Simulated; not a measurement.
# RuCl2: what a guessed cell relaxes into, part 2 of 4

Where does this trial cell of RuCl2 go when cell and atoms are let free?

DFT PBE, scalar-relativistic, plane waves, PAW. The steps go on from the part before.

## 3. Rough relaxation on the coarse mesh

input.yaml

```yaml
crystal:
  lattice:
    - [0.0, 4.23062528, 4.23062528]
    - [4.23062528, 0.0, 4.23062528]
    - [4.23062528, 4.23062528, 0.0]
  atoms:
    - { symbol: Ru, position: [0.25, 0.25, 0.25], spin: 1.0 }
    - { symbol: Ru, position: [0.0, 0.0, 0.0], spin: 1.0 }
    - { symbol: Cl, position: [0.625, 0.625, 0.625] }
    - { symbol: Cl, position: [0.125, 0.625, 0.625] }
    - { symbol: Cl, position: [0.625, 0.125, 0.625] }
    - { symbol: Cl, position: [0.625, 0.625, 0.125] }
basis:
  ecutwfc: 420
kpoints:
  mp_grid: { grid: [4, 4, 4] }
hamiltonian:
  xc: pbe
scf:
  occupations: { method: gaussian, width: 0.1 }
  lower_state_search: "off"
output:
  forces: true
  stress: true
  eigenvalues: true
  populations: true
magnetization:
  spin_polarized: true
relax:
  adjacent_minimum: "off"
  f_tol: 0.04
  max_steps: 70
  cell: { stress_tol: 0.4 }
```

Started as:

```bash
$ dft run input.yaml --threads 1 --pin off --max-ram 2560MiB --backend cpu --events-out ev --progress --plain --runs-dir out
```

Log:

```text
Warning: RAYON_NUM_THREADS=1 ignored (pool sized by the plan → 1); use --threads N
Engine: dft, x86_64-unknown-linux-gnu
Pseudopotentials: kind: paw
Pseudopotential: Ru, paw, valence charge 16, recommended cutoff 420 eV (normal), Ru.paw
Pseudopotential: Cl, paw, valence charge 7, recommended cutoff 420 eV (normal), Cl.paw
Functional definition: PBE
  parameter kappa = 0.804
  parameter beta = 0.06672455060314922
  exchange = pbe_x(kappa = kappa, mu = beta*pi^2/3)
  correlation = pbe_c(beta = beta)
Crystal: 6 atoms, lattice volume = 151.441 Å³
Basis set: ecut = 420 eV, 2891 PW (Γ), exchange–correlation on 80×80×80 points (8 copies of the dense FFT grid, shifted against one another)
Bands: 38, of which v1, the nominal top of the filled ones, is band 30 counted from 1 (29 counted from 0)
Symmetry: 48 space group operations
Space group: Fd-3m (ITA 227), of the structure as read, at distance tolerance 5.3e-5 Å
Magnetic group: BNS 227.128 (UNI 1630), of the structure as read, at distance tolerance 5.3e-5 Å
k-points: 8 of 64
Non-local potential: Ru, projectors of the file, l = 0: 3, l = 1: 2, l = 2: 2, l = 3: 1
Non-local potential: Cl, projectors of the file, l = 0: 2, l = 1: 2, l = 2: 2
PAW form: soft (Blöchl's): semilocal exchange-correlation on the pseudo side does not see the compensation charge
PAW one-centre angular grid: Ru, 590 points (default); XC on 64 Gauss nodes
PAW one-centre angular grid: Cl, 110 points (default); XC on 64 Gauss nodes
Initial density: superposition of atomic densities (chi_scale 0.1, normalization cell, long waves kept (reshape's long-wave potential 0.03 eV rms))
Starting moments: Σ|m| = 2 μB on 2 of 6 sites
Initial wavefunctions: pseudopotential atomic-orbital guess
Functional: x = pbe(κ = 0.804, μ = 0.2195149727645171), c = pbe(β = 0.06672455060314922)
SCF iter   1: F=—  HF=-16064.222585 eV  |F-HF|=—  |Δ(HF+E_count)|=         —  Δρ=4.40e-2 (↑4.40e-2 ↓1.93e-2)  dr2=6.14e0  dr2_m=9.52e-1  M=4.525 μB ∫|m|=4.631 μB  β_m=1.00  ethr=3.10e-3  ⟨swp⟩=5.5  Hψ=2005  notcnv=0
preconditioner: auto → Kerker (q_TF=auto, 2.338 Å⁻¹)  [metal: Δε(μ)=0.008 eV  Ē_g=5.851 eV  σ=0.100 eV  W_gap=0.05  n_scr=26 (ndim 8)  ℏωp=20.0 eV  f_vac=0.000  D(μ)=17.76/eV (n_scr^D=258)]
spin=Collinear: Kerker preconditioning applied to the charge; magnetization (m = ρ↑ − ρ↓) channel mixes plain (no charge-response kernel on spin).
SCF iter   2: F=—  HF=-16065.681568 eV  |F-HF|=—  |Δ(HF+E_count)|=    1.46e0  Δρ=6.17e-2 (↑2.38e-2 ↓6.17e-2)  dr2=1.39e1  dr2_m=1.91e0  M=7.998 μB ∫|m|=7.998 μB  β_m=1.00  ethr=3.10e-3  ⟨swp⟩=2.5  Hψ=1111  notcnv=0  defer=13
SCF iter   3: F=—  HF=-16065.769318 eV  |F-HF|=—  |Δ(HF+E_count)|=   8.78e-2  Δρ=2.86e-2 (↑2.31e-2 ↓2.86e-2)  dr2=1.23e1  dr2_m=1.89e-2  M=8.328 μB ∫|m|=8.329 μB  β_m=1.00  ethr=3.10e-3  ⟨swp⟩=2.1  Hψ=822  notcnv=0  defer=21
SCF iter   4: F=—  HF=-16065.636515 eV  |F-HF|=—  |Δ(HF+E_count)|=   1.33e-1  Δρ=2.30e-2 (↑2.30e-2 ↓2.20e-2)  dr2=9.67e0  dr2_m=8.50e-4  M=8.260 μB ∫|m|=8.262 μB  β_m=0.30  ethr=3.10e-3  ⟨swp⟩=1.2  Hψ=665  notcnv=0  defer=15
SCF iter   5: F=—  HF=-16065.313299 eV  |F-HF|=—  |Δ(HF+E_count)|=   3.23e-1  Δρ=1.85e-2 (↑1.85e-2 ↓1.13e-2)  dr2=5.74e-1  dr2_m=2.24e-1  M=6.955 μB ∫|m|=6.984 μB  β_m=0.30  ethr=3.10e-3  ⟨swp⟩=1.5  Hψ=679  notcnv=0  defer=17
SCF iter   6: F=—  HF=-16072.515195 eV  |F-HF|=—  |Δ(HF+E_count)|=    7.20e0  Δρ=1.60e-1 (↑4.90e-2 ↓1.60e-1)  dr2=1.47e2  dr2_m=7.86e0  M=1.590 μB ∫|m|=1.611 μB  β_m=0.30  ethr=9.57e-4  ⟨swp⟩=3.1  Hψ=1427  notcnv=0  defer=18
SCF iter   7: F=—  HF=-16065.668655 eV  |F-HF|=—  |Δ(HF+E_count)|=    6.85e0  Δρ=1.89e-2 (↑1.84e-2 ↓1.89e-2)  dr2=5.77e0  dr2_m=1.61e-2  M=5.340 μB ∫|m|=5.372 μB  β_m=1.00  ethr=9.57e-4  ⟨swp⟩=3.0  Hψ=1274  notcnv=0  defer=35
SCF iter   8: F=—  HF=-16065.529451 eV  |F-HF|=—  |Δ(HF+E_count)|=   1.39e-1  Δρ=1.78e-2 (↑1.78e-2 ↓1.01e-2)  dr2=2.76e0  dr2_m=6.13e-2  M=5.507 μB ∫|m|=5.626 μB  β_m=1.00  ethr=9.57e-4  ⟨swp⟩=2.9  Hψ=816  notcnv=0  defer=7
SCF iter   9: F=—  HF=-16065.592418 eV  |F-HF|=—  |Δ(HF+E_count)|=   6.30e-2  Δρ=1.40e-2 (↑1.40e-2 ↓9.77e-3)  dr2=2.10e0  dr2_m=2.33e-2  M=5.527 μB ∫|m|=5.774 μB  β_m=1.00  ethr=9.57e-4  ⟨swp⟩=1.5  Hψ=644  notcnv=0  defer=7
SCF iter  10: F=—  HF=-16065.676423 eV  |F-HF|=—  |Δ(HF+E_count)|=   8.40e-2  Δρ=1.29e-2 (↑1.29e-2 ↓1.12e-2)  dr2=2.54e0  dr2_m=6.75e-3  M=5.451 μB ∫|m|=5.754 μB  β_m=1.00  ethr=9.57e-4  ⟨swp⟩=1.1  Hψ=605  notcnv=0  defer=7
SCF iter  11: F=—  HF=-16065.547608 eV  |F-HF|=—  |Δ(HF+E_count)|=   1.29e-1  Δρ=1.16e-2 (↑1.16e-2 ↓7.76e-3)  dr2=1.22e-1  dr2_m=9.35e-2  M=5.661 μB ∫|m|=6.351 μB  β_m=1.00  ethr=9.57e-4  ⟨swp⟩=1.4  Hψ=659  notcnv=0  defer=7
SCF iter  12: F=—  HF=-16065.603919 eV  |F-HF|=—  |Δ(HF+E_count)|=   5.63e-2  Δρ=4.38e-3 (↑4.38e-3 ↓2.77e-3)  dr2=1.43e-2  dr2_m=1.62e-2  M=5.570 μB ∫|m|=6.703 μB  β_m=1.00  ethr=2.03e-4  ⟨swp⟩=1.1  Hψ=689  notcnv=0  defer=7
SCF iter  13: F=—  HF=-16065.637791 eV  |F-HF|=—  |Δ(HF+E_count)|=   3.39e-2  Δρ=3.74e-3 (↑3.74e-3 ↓2.49e-3)  dr2=1.26e-1  dr2_m=2.69e-3  M=5.400 μB ∫|m|=6.753 μB  β_m=0.30  ethr=2.38e-5  ⟨swp⟩=2.5  Hψ=943  notcnv=0  defer=7
Mixer restart at iter 13: flushing history
spin-set hold released at iteration 13 (site moments contracting): the magnetisation degrees of freedom join the quasi-Newton model from the next iteration; the mixer history was flushed
SCF iter  14: F=—  HF=-16065.639664 eV  |F-HF|=—  |Δ(HF+E_count)|=   1.87e-3  Δρ=4.19e-3 (↑1.97e-3 ↓4.19e-3)  dr2=2.28e-2  dr2_m=1.04e-2  M=5.489 μB ∫|m|=7.036 μB  β_m=0.29  ethr=2.38e-5  ⟨swp⟩=2.1  Hψ=827  notcnv=0  defer=7
SCF iter  15: F=—  HF=-16065.643896 eV  |F-HF|=—  |Δ(HF+E_count)|=   4.23e-3  Δρ=2.20e-3 (↑1.99e-3 ↓2.20e-3)  dr2=1.75e-3  dr2_m=5.08e-3  M=5.439 μB ∫|m|=7.008 μB  β_m=0.09  ethr=2.38e-5  ⟨swp⟩=1.4  Hψ=670  notcnv=0  defer=7
SCF iter  16: F=—  HF=-16065.646287 eV  |F-HF|=—  |Δ(HF+E_count)|=   2.39e-3  Δρ=1.90e-3 (↑1.90e-3 ↓1.74e-3)  dr2=1.20e-3  dr2_m=3.93e-3  M=5.414 μB ∫|m|=7.022 μB  β_m=0.28  ethr=2.91e-6  ⟨swp⟩=1.0  Hψ=590  notcnv=0  defer=7
SCF iter  17: F=—  HF=-16065.654606 eV  |F-HF|=—  |Δ(HF+E_count)|=   8.32e-3  Δρ=1.59e-3 (↑1.59e-3 ↓8.69e-4)  dr2=3.26e-3  dr2_m=1.93e-3  M=5.264 μB ∫|m|=7.151 μB  β_m=0.19  ethr=1.99e-6  ⟨swp⟩=2.0  Hψ=1005  notcnv=0  defer=7
SCF iter  18: F=—  HF=-16065.659145 eV  |F-HF|=—  |Δ(HF+E_count)|=   4.54e-3  Δρ=1.47e-3 (↑1.47e-3 ↓1.19e-3)  dr2=6.47e-3  dr2_m=1.89e-3  M=5.119 μB ∫|m|=7.292 μB  β_m=0.81  ethr=1.99e-6  ⟨swp⟩=2.0  Hψ=944  notcnv=0  defer=7
SCF iter  19: F=—  HF=-16065.662028 eV  |F-HF|=—  |Δ(HF+E_count)|=   2.88e-3  Δρ=2.49e-3 (↑9.21e-4 ↓2.49e-3)  dr2=3.36e-2  dr2_m=1.90e-3  M=4.851 μB ∫|m|=7.466 μB  β_m=0.91  ethr=1.99e-6  ⟨swp⟩=2.9  Hψ=1082  notcnv=0  defer=10  recentre
SCF iter  20: F=—  HF=-16065.660041 eV  |F-HF|=—  |Δ(HF+E_count)|=   1.99e-3  Δρ=5.96e-4 (↑5.96e-4 ↓5.95e-4)  dr2=6.08e-5  dr2_m=4.80e-4  M=4.975 μB ∫|m|=7.484 μB  β_m=0.95  ethr=1.99e-6  ⟨swp⟩=2.1  Hψ=1022  notcnv=0  defer=18
SCF iter  21: F=—  HF=-16065.660678 eV  |F-HF|=—  |Δ(HF+E_count)|=   6.38e-4  Δρ=2.93e-4 (↑2.02e-4 ↓2.93e-4)  dr2=5.15e-5  dr2_m=8.23e-5  M=5.065 μB ∫|m|=7.409 μB  β_m=0.98  ethr=1.01e-7  ⟨swp⟩=3.2  Hψ=1305  notcnv=0  defer=18
SCF iter  22: F=—  HF=-16065.660821 eV  |F-HF|=—  |Δ(HF+E_count)|=   1.43e-4  Δρ=2.01e-5 (↑1.81e-5 ↓2.01e-5)  dr2=9.21e-7  dr2_m=3.52e-7  M=5.033 μB ∫|m|=7.434 μB  β_m=0.99  ethr=8.58e-8  ⟨swp⟩=2.0  Hψ=944  notcnv=0  defer=18
SCF iter  23: F=—  HF=-16065.660820 eV  |F-HF|=—  |Δ(HF+E_count)|=   1.14e-6  Δρ=3.51e-5 (↑1.84e-5 ↓3.51e-5)  dr2=2.24e-6  dr2_m=9.34e-7  M=5.028 μB ∫|m|=7.438 μB  β_m=0.99  ethr=1.54e-9  ⟨swp⟩=2.7  Hψ=1053  notcnv=0  defer=18
SCF iter  24: F=—  HF=-16065.660822 eV  |F-HF|=—  |Δ(HF+E_count)|=   1.63e-6  Δρ=1.16e-5 (↑5.12e-6 ↓1.16e-5)  dr2=2.99e-7  dr2_m=9.03e-8  M=5.031 μB ∫|m|=7.436 μB  β_m=0.99  ethr=1.54e-9  ⟨swp⟩=2.0  Hψ=911  notcnv=0  defer=18
SCF iter  25: F=-16065.660822 eV  HF=-16065.660822 eV  |F-HF|=1.84e-9  |Δ(HF+E_count)|=   1.69e-7  Δρ=1.56e-6 (↑8.77e-7 ↓1.56e-6)  dr2=3.85e-9  dr2_m=1.93e-9  M=5.032 μB ∫|m|=7.436 μB  ethr=1.67e-10  ⟨swp⟩=5.1  Hψ=2333  notcnv=0
SCF 1 converged in 25 iterations: F = -16065.660822 eV  dr2 = 3.85e-9
relax step   1: F+E_penalty+E_count = -16065.66082198 eV  Δ(F+E_penalty+E_count) = +0.000e0 eV  max|allowed force component| = 4.337e-19 eV/Å  Δτ_max = 0.0000 Å  P = -4.061 GPa  Ω = 151.441 Å³  (25 SCF iters, dr2 threshold 1.00e-7 eV, accepted)
[... 22 lines left out ...]
relax step   2: F+E_penalty+E_count = -16065.95000453 eV  Δ(F+E_penalty+E_count) = -2.892e-1 eV  max|allowed force component| = 6.168e-18 eV/Å  Δτ_max = 0.0000 Å  P = -2.241 GPa  Ω = 137.221 Å³  energy of the carried Pulay correction = +1.634e-3 eV  (11 SCF iters, dr2 threshold 6.00e-7 eV, accepted)
[... 17 lines left out ...]
relax step   3: F+E_penalty+E_count = -16066.00519536 eV  Δ(F+E_penalty+E_count) = -5.519e-2 eV  max|allowed force component| = 1.137e-17 eV/Å  Δτ_max = 0.0000 Å  P = +1.441 GPa  Ω = 123.032 Å³  energy of the carried Pulay correction = +3.433e-3 eV  (9 SCF iters, dr2 threshold 6.00e-7 eV, accepted)
[... 13 lines left out ...]
relax step   4: F+E_penalty+E_count = -16066.02359190 eV  Δ(F+E_penalty+E_count) = -1.840e-2 eV  max|allowed force component| = 1.677e-17 eV/Å  Δτ_max = 0.0000 Å  P = -0.195 GPa  Ω = 128.220 Å³  energy of the carried Pulay correction = +2.754e-3 eV  (7 SCF iters, dr2 threshold 6.00e-7 eV, accepted)
[... 10 lines left out ...]
relax step   5: F+E_penalty+E_count = -16066.02039727 eV  Δ(F+E_penalty+E_count) = +3.195e-3 eV  max|allowed force component| = 1.658e-17 eV/Å  Δτ_max = 0.0000 Å  P = -0.194 GPa  Ω = 128.220 Å³  stress off target by 1.94e-1 GPa  SCF on the basis re-selected at this cell (its energy is not comparable with the rows above)  (5 SCF iters)
basis re-selected at this cell: Δ(F+E_penalty+E_count) = +3.195e-3 eV, ΔP = +0.001 GPa vs the last step (what re-selecting the basis moved, of the pressure what is left beyond the Pulay correction that the steps carried, after the strain that the cell walked since its last selection, with what the two solves' SCF thresholds leave and, on support functions, any second-order correction that the steps lacked; it is no measure of the basis error at this ecutwfc). This SCF's stress stands 1.94e-1 GPa from its target on what of the cell is left free (relax.cell.stress_tol is 4.00e-1 GPa) and its largest allowed force component is 1.66e-17 eV/Å (relax.f_tol is 4.00e-2 eV/Å): within both
SCF converged after 5 iterations
Magnetization: 5.6899 μB (32.8449 up, 27.1551 down)
Absolute magnetization: 6.5945 μB (∫|ρ↑−ρ↓|, with the PAW one-centre terms)
Spin contamination: 0.6723 ħ² per cell (⟨S²⟩ above its minimum at these occupations)
Per-site moments (μB) at R_I (Å): [(2.9253893514856766, 1.3688914461422432), (2.9253893514856775, 1.3688914461422435), (-0.08856835405013237, 1.1673945477223753), (-0.0885683540501325, 1.1673945477223753), (-0.08856835405013198, 1.1673945477223753), (-0.08856835405013205, 1.1673945477223753)]
Free energy (F): -16066.020397 eV
Harris-Foulkes:  -16066.020397 eV  (|F-HF|=9.99e-10)
Internal energy: -16065.987966 eV  (E = F + TS)
E sigma→0 (E₀):  -16066.004182 eV
Entropy (-TS):   -0.032431 eV (-5.405 meV/atom)
Fermi energy:    7.677872 eV
--- Per-component energies (eV) ---
  E_band       = -542.929971
  E_kinetic    = 1663.735037
  E_local      = -4854.690211  (includes V_loc(G=0)·N_el)
  E_nonlocal   = 818.535088
  E_hartree    = 1608.601238
  E_xc         = -797.039261
  E_vxc        = -949.229298  (∫ρ·V_xc dr)
  E_paw        = -9563.934627  (= ΣΔE_a)
  E_vpaw       = -438.482254  (= ΣTr[D̂ρ^β])
  E_aug_tail   = 0.000018  (compensation charges beyond the density's cutoff)
  E_ewald      = -4941.195247
  E_smearing   = -0.032431  (= −TS)
  E_closure    = 0.000000  (closes the sum)
  Σ components = -16066.020397   (vs F -16066.020397, Δ=0.00e0)
--- Forces (eV/Å), atoms counted from 1 ---
  atom   1  Ru     0.00000000     0.00000000     0.00000000
  atom   2  Ru    -0.00000000    -0.00000000    -0.00000000
  atom   3  Cl    -0.00000000    -0.00000000     0.00000000
  atom   4  Cl     0.00000000     0.00000000     0.00000000
  atom   5  Cl     0.00000000    -0.00000000     0.00000000
  atom   6  Cl     0.00000000     0.00000000    -0.00000000
  max |Σ_I F_I| component: 1.73e-18 eV/Å
--- Stress (GPa, compression-positive) ---
       -0.193586      -0.000000      -0.000000
        0.000000      -0.193586      -0.000000
       -0.000000       0.000000      -0.193586
  P = ⅓ Tr σ = -0.1936 GPa (-1.936 kbar)
--- Band table (eV; the first three rows and the last of 16) ---
  k-point 0 ↑: bands = ["-65.7073", "-65.7042", "-35.7850", "-35.7850", "-35.7850", "-35.7680", "-35.7680", "-35.7680", "-8.5705", "-6.3302", "-6.3302", "-6.3302", "1.3128", "2.6506", "2.6506", "2.6506", "3.1256", "3.1256", "5.4490", "5.4490", "5.4490", "5.7966", "5.7966", "6.3202", "6.3503", "6.3503", "6.4981", "6.4981", "6.4981", "7.0687", "7.0687", "7.0687", "8.1829", "8.1829", "8.1829", "11.3739", "11.3739", "11.3739"]
[... 3 lines left out ...]
--- Relaxed structure (4 steps of the walk, 4 accepted, 1 SCFs on fresh bases) ---
  F+E_penalty+E_count = -16066.02039727 eV   max|allowed force component| = 1.658e-17 eV/Å   (the final SCF, on the basis selected at the relaxed cell)
  cell:  # Å, volume = 128.2201 Å³
    - [5.6049092361851485e-34, 4.002291398859124, 4.002291398859124]
    - [4.002291398859124, -8.152595252632941e-34, 4.002291398859124]
    - [4.002291398859124, 4.002291398859124, 5.095372032895584e-35]
  atoms:
    - { symbol: Ru, position: [0.25, 0.25, 0.25] }
    - { symbol: Ru, position: [-6.656152144868462e-35, -3.1831059706289667e-35, 6.604780106449899e-35] }
    - { symbol: Cl, position: [0.6249999999999999, 0.6249999999999999, 0.6250000000000001] }
    - { symbol: Cl, position: [0.12499999999999983, 0.625, 0.6250000000000001] }
    - { symbol: Cl, position: [0.625, 0.12499999999999983, 0.6250000000000001] }
    - { symbol: Cl, position: [0.6249999999999999, 0.6249999999999999, 0.125] }
--- Löwdin populations: 6 sites ---
  site symbol       q [e]    m [muB]
     0     Ru     15.4088     3.0057
     1     Ru     15.4088     3.0057
     2     Cl      7.2294    -0.0831
     3     Cl      7.2294    -0.0831
     4     Cl      7.2294    -0.0831
     5     Cl      7.2294    -0.0831
  spilling = 0.004417 (of n_electrons = 60.000000)
```

Wall time 2.2 min (1 thread of Intel Xeon at 2.50GHz (Skylake/Cascade Lake), shared host); peak memory 0.47 GiB.

The steps of the relaxation:

| step | E - E(step 1) (eV/cell) | largest force component (eV/Å) | pressure (GPa) | volume (Å³) |
| --- | --- | --- | --- | --- |
| 1 | 0.0000 | 0.0000 | -4.06 | 151.44 |
| 2 | -0.2892 | 0.0000 | -2.24 | 137.22 |
| 3 | -0.3444 | 0.0000 | 1.44 | 123.03 |
| 4 | -0.3628 | 0.0000 | -0.19 | 128.22 |
| 5 | -0.3596 | 0.0000 | -0.19 | 128.22 |

Step 1 is the start. Step 5 repeats the geometry before it on a plane-wave basis chosen anew for that cell, so its energy need not be comparable with the rows above.

Lengths and angles in the start's conventional setting:

|  | before | after | change |
| --- | --- | --- | --- |
| a (Å) | 8.461 | 8.005 | -5.4 % |
| b (Å) | 8.461 | 8.005 | -5.4 % |
| c (Å) | 8.461 | 8.005 | -5.4 % |
| volume (Å³/atom) | 25.24 | 21.37 | -15.3 % |
| shortest distance (Å) | 2.992 | 2.830 | -5.4 % |
| space group (0.01 Å) | Fd-3m | Fd-3m | same |

Forces and stress were held to the start's 48 operations: a distortion of lower symmetry was not tested.

By site:

```
atom  moment in the atom's sphere (μB)  Löwdin electrons
 Ru1                              2.93             15.41
 Ru2                              2.93             15.41
 Cl3                             -0.09              7.23
 Cl4                             -0.09              7.23
 Cl5                             -0.09              7.23
 Cl6                             -0.09              7.23
```

The Löwdin counts miss 0.27 of the 60 electrons, which the atomic orbitals do not span, so they are no charges.

(Part 2 of 4 ends here.)
